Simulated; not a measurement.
**ZrSi+ (sextet): trial inputs and their diagnosis at distance Zr1–Si2 = 2.522 Å**

2 inputs are run for ZrSi+ (sextet) as typed; the log has to tell whether the result can be used and what must change.

Computed with an electronic-structure code, Gaussian basis. Level: the settings change from run to run.

45 further runs of the same task are left out: 30 for a known fault of the program, 12 that didn't finish, 3 set aside as unsound or not needed.

## 1. The geometry

The geometry derives from a PBE0/def2-TZVP stationary point (not a proven minimum). One bond is set to the value named and the two fragments are kept rigid. No spin-orbit coupling is included. Elements past krypton take def2 core potentials.

2 atoms, charge 1, spin multiplicity 6.

Atoms are counted from 1 here; the program's logs count them from 0.

Bond lengths: Zr1–Si2 2.522 Å.

## 2. Input 1

in.yaml reads:

```yaml
crystal:
  periodic: [false, false, false]
  atoms:
    - {symbol: Zr, position_ang: [0.000000, 0.000000, 0.000000]}
    - {symbol: Si, position_ang: [0.000000, 0.000000, 2.521600]}
basis:
  gaussian: {orbitals: def2-SVP}
total_charge: 1
magnetization: {spin_polarized: false, initial_magnetization: 5}
correlation: {active_space: {ras: {orbitals: [1, 5, 34], electrons: 8, max_holes: 2, max_particles: 2}, fixed_orbitals: true}}
```

On the command line:

```bash
$ dft run in.yaml --threads 1 --pin off --events-out ev --progress --plain --max-ram 2393MiB
```

Log:

```text
Functional definition: HF
  name "HF"
  cite "Fock, Z. Phys. 61, 126 (1930) doi:10.1007/BF01340294"
  parent pbe
  exchange = exact_x
  correlation = 0
496 factors; integrals over basis functions are off by at most 1.0e-3 eV
mean field evaluation 1: about -9115.6243 eV, gradient 1.1e1 eV
mean field evaluation 2: about -9115.6918 eV, gradient 1.1e1 eV
mean field evaluation 4: about -9116.5427 eV, gradient 1.8e0 eV
mean field evaluation 8: about -9116.6134 eV, gradient 4.8e-1 eV
mean field evaluation 16: about -9116.6293 eV, gradient 3.9e-6 eV
mean field evaluation 32: about -9115.6133 eV, gradient 8.9e0 eV
mean field evaluation 64: about -9115.8318 eV, gradient 1.5e-5 eV
mean field evaluation 96: about -9115.8616 eV, gradient 4.1e-1 eV
mean field evaluation 128: about -9112.2466 eV, gradient 1.4e1 eV
mean field evaluation 160: about -9114.5343 eV, gradient 5.6e0 eV
mean field evaluation 192: about -9115.9496 eV, gradient 1.3e-3 eV
mean field evaluation 224: about -9114.8116 eV, gradient 1.2e1 eV
mean field evaluation 256: about -9115.9496 eV, gradient 1.8e-6 eV
mean field -9116.62926475 eV, -335.0299460062 hartree, gradient 3.9e-6 eV, S^2 8.750000; 19 other end points of the search recorded, 0 dependent functions left out
reference -9116.62926475 eV, -335.0299460062 hartree; 15, 10 occupied and 34, 39 virtual orbitals, 496 factors
Error: 8 electrons in 40 orbitals form no window around the highest filled level of the reference
```

It took 2.9 s on 1 thread of Arm Neoverse V1, shared host.

Diagnosis: The run stopped with an error. The electron count of the restricted space is wrong. Fix: count the correlated electrons again.

## 3. Input 2

in.yaml reads:

```yaml
crystal:
  periodic: [false, false, false]
  atoms:
    - {symbol: Zr, position_ang: [0.000000, 0.000000, 0.000000]}
    - {symbol: Si, position_ang: [0.000000, 0.000000, 2.521600]}
basis:
  gaussian: {orbitals: def2-SVP}
total_charge: 1
magnetization: {spin_polarized: false, initial_magnetization: 5}
hamiltonian: {xc: pbe}
correlation: {method: sc_nevpt2, electrons: valence, active_space: {window: {electrons: 7, orbitals: 7}}}
scf: {omitted_lower_state_checks: [cluster_reference]}
```

Same command.

Log:

```text
Error: invalid value for `correlation.active_space`: it starts from restricted Hartree–Fock orbitals; set hamiltonian.xc: hf without magnetization.spin_polarized
```

Run time: 0.03 s. Hardware: 1 thread of Arm Neoverse V1, shared host.

**Diagnosis.** The run was refused. An active space is asked on a functional's orbitals. Cure: start from Hartree-Fock.

## 4. How the runs ended

| input | level | ended | cause | time |
| --- | --- | --- | --- | --- |
| 1 | CISD/def2-SVP | stopped by an error | the electron count of the restricted space is wrong | 2.9 s |
| 2 | NEVPT2(7,7)/def2-SVP | refused | an active space is asked on a functional's orbitals | 0.03 s |

1 stopped by an error, 1 refused.
